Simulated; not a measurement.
**CH₅NSSi: one molecule under many settings**

How do the results and run time of CH₅NSSi respond when the settings are drawn wide?

Program: an electronic-structure code, Gaussian basis. Level of theory: the settings change from run to run. These are calculated values, not measurements.

**1. The molecule**

An earlier PBE0-D4 in a triple-zeta def2 set relaxation fixed the geometry.

SMILES `[SiH3]NC=S`, 9 atoms, charge 0, spin multiplicity 1.

Atoms are counted from 1 here; the program's logs count them from 0.

Bond lengths: Si1–N2 1.753 Å, Si1–H5 1.480 Å, Si1–H6 1.483 Å, Si1–H7 1.483 Å, N2–C3 1.348 Å, N2–H8 1.014 Å, C3–S4 1.628 Å, C3–H9 1.093 Å. Angles: N2–Si1–H5 105.9°, N2–Si1–H6 109.9°, N2–Si1–H7 109.9°, H5–Si1–H6 111.1°, H5–Si1–H7 111.1°, H6–Si1–H7 109.0°, Si1–N2–C3 126.4°, Si1–N2–H8 120.9°, C3–N2–H8 112.7°, N2–C3–S4 126.1°, N2–C3–H9 113.0°, S4–C3–H9 120.9°.

**2. wPBEh/6-31G***

Set apart from the defaults: unrestricted orbitals, atoms shaken by 0.08 Å, density fitting with def2-universal-jkfit.

The input, in.yaml:

```yaml
crystal:
  periodic: [false, false, false]
  atoms:
    - {symbol: Si, position_ang: [0.262983, 1.272396, 0.197030]}
    - {symbol: N, position_ang: [-0.137053, -0.570143, 0.397217]}
    - {symbol: C, position_ang: [-0.234617, -1.229509, -0.650795]}
    - {symbol: S, position_ang: [-0.630212, -3.034576, -0.359360]}
    - {symbol: H, position_ang: [0.484610, 1.565421, -1.146704]}
    - {symbol: H, position_ang: [-0.775445, 2.138644, 0.780792]}
    - {symbol: H, position_ang: [1.438409, 1.635665, 0.952838]}
    - {symbol: H, position_ang: [-0.408027, -0.854974, 1.311876]}
    - {symbol: H, position_ang: [-0.111290, -0.875165, -1.431368]}
basis:
  gaussian: {orbitals: "6-31G*", fitting: {mean_field: def2-universal-jkfit}}
magnetization: {spin_polarized: true, initial_magnetization: 0}
hamiltonian: {xc: {name: wPBEh}}
output: {forces: true}
```

On the command line:

```sh
dft run in.yaml --threads 2 --pin off --events-out ev --progress --plain --max-ram 4352MiB
```

Standard output, cut to the lines that bear on the results:

```text
Functional definition: wPBEh
  name "wPBEh"
  cite "Heyd, Scuseria & Ernzerhof, J. Chem. Phys. 118, 8207 (2003) doi:10.1063/1.1564060"
  cite "Krukau, Vydrov, Izmaylov & Scuseria, J. Chem. Phys. 125, 224106 (2006) doi:10.1063/1.2404663"
  cite "Heyd & Scuseria, J. Chem. Phys. 120, 7274 (2004) doi:10.1063/1.1668634"
  cite "Ernzerhof & Perdew, J. Chem. Phys. 109, 3313 (1998) doi:10.1063/1.476928"
  cite "Perdew, Burke & Ernzerhof, Phys. Rev. Lett. 77, 3865 (1996) doi:10.1103/PhysRevLett.77.3865"
  parent pbe
[...]
498 factors; integrals over basis functions are off by at most 9.1e-2 eV
498 factors; integrals over basis functions are off by at most 1.8e-7 eV
[...]
mean field -21308.68659878 eV, -783.0797889587 hartree, gradient 1.1e-5 eV, S^2 0.000000; 1 other end points of the search recorded, 0 dependent functions left out
[...]
reference -21308.68663436 eV, -783.0797902662 hartree; 24, 24 occupied and 54, 54 virtual orbitals, 498 factors
Total energy: -21308.68663436 eV, -783.0797902662 hartree
Atom 0 at     0.262983     1.272396     0.197030 Å, force    -0.763025    -1.237013     2.244013 eV/Å
Atom 1 at    -0.137053    -0.570143     0.397217 Å, force     1.236775     7.477943     2.626409 eV/Å
Atom 2 at    -0.234617    -1.229509    -0.650795 Å, force    -3.947512   -14.823484    11.879265 eV/Å
Atom 3 at    -0.630212    -3.034576    -0.359360 Å, force     0.729357     3.621079    -1.401073 eV/Å
Atom 4 at     0.484610     1.565421    -1.146704 Å, force     0.154578     0.094802    -2.067689 eV/Å
Atom 5 at    -0.775445     2.138644     0.780792 Å, force    -0.476657    -0.089405    -0.040392 eV/Å
Atom 6 at     1.438409     1.635665     0.952838 Å, force     0.832354    -0.105345     0.432646 eV/Å
Atom 7 at    -0.408027    -0.854974     1.311876 Å, force    -0.123549    -1.160785     0.487466 eV/Å
Atom 8 at    -0.111290    -0.875165    -1.431368 Å, force     2.357679     6.222208   -14.160645 eV/Å
Dipole moment:     0.216907     1.298751     0.214011 e Å
```

Wall time 2.9 s (2 threads of Arm Neoverse V2, shared host).

Largest force 19.402 eV/Å, dipole 6.41 D, ⟨S²⟩ 0.000.

**3. r2SCAN50/x2c-TZVPPall**

Options: charge +1, multiplicity 2.

The input, in.yaml:

```yaml
crystal:
  periodic: [false, false, false]
  atoms:
    - {symbol: Si, position_ang: [0.272223, 1.260910, 0.234864]}
    - {symbol: N, position_ang: [-0.123493, -0.437507, 0.417553]}
    - {symbol: C, position_ang: [-0.239268, -1.343750, -0.574112]}
    - {symbol: S, position_ang: [-0.606972, -2.919445, -0.396069]}
    - {symbol: H, position_ang: [0.448429, 1.481772, -1.218306]}
    - {symbol: H, position_ang: [-0.829770, 2.096006, 0.771777]}
    - {symbol: H, position_ang: [1.518396, 1.570888, 0.977207]}
    - {symbol: H, position_ang: [-0.293004, -0.836969, 1.333961]}
    - {symbol: H, position_ang: [-0.058043, -0.918205, -1.563874]}
basis:
  gaussian: {orbitals: x2c-TZVPPall}
total_charge: 1
magnetization: {spin_polarized: true, initial_magnetization: 1}
hamiltonian: {xc: {name: r2SCAN50}}
output: {forces: true}
```

Same command.

Standard output, cut to the lines that bear on the results:

```text
Functional definition: r2SCAN50
  name "r2SCAN50"
  cite "Bursch, Neugebauer, Ehlert & Grimme, J. Chem. Phys. 156, 134105 (2022) doi:10.1063/5.0086040"
  cite "Furness, Kaplan, Ning, Perdew & Sun, J. Phys. Chem. Lett. 11, 8208 (2020) doi:10.1021/acs.jpclett.0c02405"
  cite "Furness, Kaplan, Ning, Perdew & Sun, J. Phys. Chem. Lett. 11, 9248 (2020) doi:10.1021/acs.jpclett.0c03077"
  parent r2scan
[...]
1328 factors; their error is unknown
[...]
mean field -21358.04799178 eV, -784.8937866930 hartree, gradient 1.9e-5 eV, S^2 0.762391; 2 other end points of the search recorded, 0 dependent functions left out
[...]
reference -21358.04800012 eV, -784.8937869995 hartree; 24, 23 occupied and 192, 193 virtual orbitals, 1328 factors
Total energy: -21358.04800012 eV, -784.8937869995 hartree
Relativity: scalar
Atom 0 at     0.272223     1.260910     0.234864 Å, force     0.448444     1.971323    -0.093685 eV/Å
Atom 1 at    -0.123493    -0.437507     0.417553 Å, force    -0.604823    -3.241472    -1.365878 eV/Å
Atom 2 at    -0.239268    -1.343750    -0.574112 Å, force     0.581366     3.280813     1.707528 eV/Å
Atom 3 at    -0.606972    -2.919445    -0.396069 Å, force    -0.147997    -0.717216    -0.136295 eV/Å
Atom 4 at     0.448429     1.481772    -1.218306 Å, force    -0.095676    -0.335738     0.243347 eV/Å
Atom 5 at    -0.829770     2.096006     0.771777 Å, force     0.137691    -0.471572    -0.107500 eV/Å
Atom 6 at     1.518396     1.570888     0.977207 Å, force    -0.304379    -0.372599    -0.147019 eV/Å
Atom 7 at    -0.293004    -0.836969     1.333961 Å, force     0.109533     0.412489    -0.191654 eV/Å
Atom 8 at    -0.058043    -0.918205    -1.563874 Å, force    -0.124160    -0.526028     0.091157 eV/Å
Dipole moment:    -0.062854    -0.286955    -0.015111 e Å
```

Run time: 34 s. Hardware: 2 threads of Arm Neoverse V2, shared host; peak memory 1 GiB.

Largest force 3.744 eV/Å, ⟨S²⟩ 0.762.

**4. RPA/def2-TZVP**

This run has atoms shaken by 0.15 Å.

The input, in.yaml:

```yaml
crystal:
  periodic: [false, false, false]
  atoms:
    - {symbol: Si, position_ang: [0.257808, 1.294523, 0.097180]}
    - {symbol: N, position_ang: [-0.199296, -0.613437, 0.474402]}
    - {symbol: C, position_ang: [-0.252912, -1.319146, -0.462251]}
    - {symbol: S, position_ang: [-0.563651, -2.920948, -0.339673]}
    - {symbol: H, position_ang: [0.371742, 1.342904, -1.162082]}
    - {symbol: H, position_ang: [-0.995048, 2.090714, 0.429253]}
    - {symbol: H, position_ang: [1.414721, 1.448960, 0.954829]}
    - {symbol: H, position_ang: [-0.213318, -0.736449, 1.499136]}
    - {symbol: H, position_ang: [-0.016282, -0.916302, -1.559377]}
basis:
  gaussian: {orbitals: def2-TZVP}
hamiltonian: {xc: {name: PBE}}
correlation: {method: rpa}
```

The command is unchanged.

Standard output, cut to the lines that bear on the results:

```text
Functional definition: PBE
  name "PBE"
  cite "Perdew, Burke & Ernzerhof, Phys. Rev. Lett. 77, 3865 (1996) doi:10.1103/PhysRevLett.77.3865"
  parent pbe
[...]
1081 factors; integrals over basis functions are off by at most 1.4e-3 eV
[...]
mean field -21308.81761003 eV, -783.0846035334 hartree, gradient 1.2e-6 eV, S^2 0.000000; 0 other end points of the search recorded, 0 dependent functions left out
12 core orbitals not correlated: weight in the atoms' cores, before any rotation towards them, 1.000 or more for the frozen orbitals, at most 0.000 for the correlated occupied ones
reference -21268.65864920 eV, -781.6087889435 hartree; 12, 12 occupied and 142, 142 virtual orbitals, 1081 factors
Total energy: -21298.51878564 eV, -782.7061287176 hartree
```

Run time: 4.1 s. Hardware: 2 threads of Arm Neoverse V2, shared host; peak memory 0.3 GiB.

**5. B2GP-PLYP/def2-mTZVP**

Set apart from the defaults: multiplicity 3, atoms shaken by 0.15 Å, high accuracy, the search for lower states set to off.

The input, in.yaml:

```yaml
crystal:
  periodic: [false, false, false]
  atoms:
    - {symbol: Si, position_ang: [0.632121, 1.428152, 0.448251]}
    - {symbol: N, position_ang: [-0.094504, -0.239827, 0.465675]}
    - {symbol: C, position_ang: [0.092377, -1.662335, -0.720826]}
    - {symbol: S, position_ang: [-0.349405, -2.727792, -0.406135]}
    - {symbol: H, position_ang: [0.558539, 1.560206, -0.956116]}
    - {symbol: H, position_ang: [-0.752685, 2.350568, 0.558651]}
    - {symbol: H, position_ang: [1.567639, 1.381046, 0.923759]}
    - {symbol: H, position_ang: [-0.068295, -0.945740, 1.148884]}
    - {symbol: H, position_ang: [-0.267141, -0.929195, -1.545076]}
basis:
  gaussian: {orbitals: def2-mTZVP}
magnetization: {spin_polarized: true, initial_magnetization: 2}
hamiltonian: {xc: {name: B2GP-PLYP}}
accuracy: high
scf: {lower_state_search: off}
output: {forces: true}
```

Same command.

Standard output, cut to the lines that bear on the results:

```text
Functional definition: B2GP-PLYP
  name "B2GP-PLYP"
  cite "Karton, Tarnopolsky, Lamère, Schatz & Martin, J. Phys. Chem. A 112, 12868 (2008) doi:10.1021/jp801805p"
  cite "Becke, Phys. Rev. A 38, 3098 (1988) doi:10.1103/PhysRevA.38.3098"
  cite "Lee, Yang & Parr, Phys. Rev. B 37, 785 (1988) doi:10.1103/PhysRevB.37.785"
[...]
1961 factors; integrals over basis functions are off by at most 1.0e-8 eV
[...]
mean field -21285.69739922 eV, -782.2349514573 hartree, gradient 7.3e-8 eV, S^2 2.027849; 0 other end points of the search recorded, 0 dependent functions left out
12 core orbitals not correlated: weight in the atoms' cores, before any rotation towards them, 1.000 or more for the frozen orbitals, at most 0.000 for the correlated occupied ones
reference -21285.69741980 eV, -782.2349522136 hartree; 13, 11 occupied and 72, 74 virtual orbitals, 1961 factors
[...]
Atom 0 at     0.632121     1.428152     0.448251 Å, force   -22.986528    -1.071667   -10.366848 eV/Å
Atom 1 at    -0.094504    -0.239827     0.465675 Å, force    -0.846213     2.480921     0.304703 eV/Å
Atom 2 at     0.092377    -1.662335    -0.720826 Å, force    19.678608    50.064243   -17.976575 eV/Å
Atom 3 at    -0.349405    -2.727792    -0.406135 Å, force   -20.360110   -50.445857    14.947787 eV/Å
Atom 4 at     0.558539     1.560206    -0.956116 Å, force     0.988510     0.390054    -1.532033 eV/Å
Atom 5 at    -0.752685     2.350568     0.558651 Å, force     2.146045    -0.809044     1.006721 eV/Å
Atom 6 at     1.567639     1.381046     0.923759 Å, force    19.926017     0.347551    10.510875 eV/Å
Atom 7 at    -0.068295    -0.945740     1.148884 Å, force     0.432706    -0.090970     1.999908 eV/Å
Atom 8 at    -0.267141    -0.929195    -1.545076 Å, force     1.020965    -0.865231     1.105462 eV/Å
Dipole moment:     0.214162     0.358588     0.242985 e Å
Checks for a lower state left out: starts, cluster_reference, orbital_swaps, neighbouring_geometries, increment
```

Wall time 37 s (2 threads of Arm Neoverse V2, shared host); peak memory 0.82 GiB.

Largest force 56.717 eV/Å, dipole 2.32 D, ⟨S²⟩ 2.028.

[end of part 1 of 2]
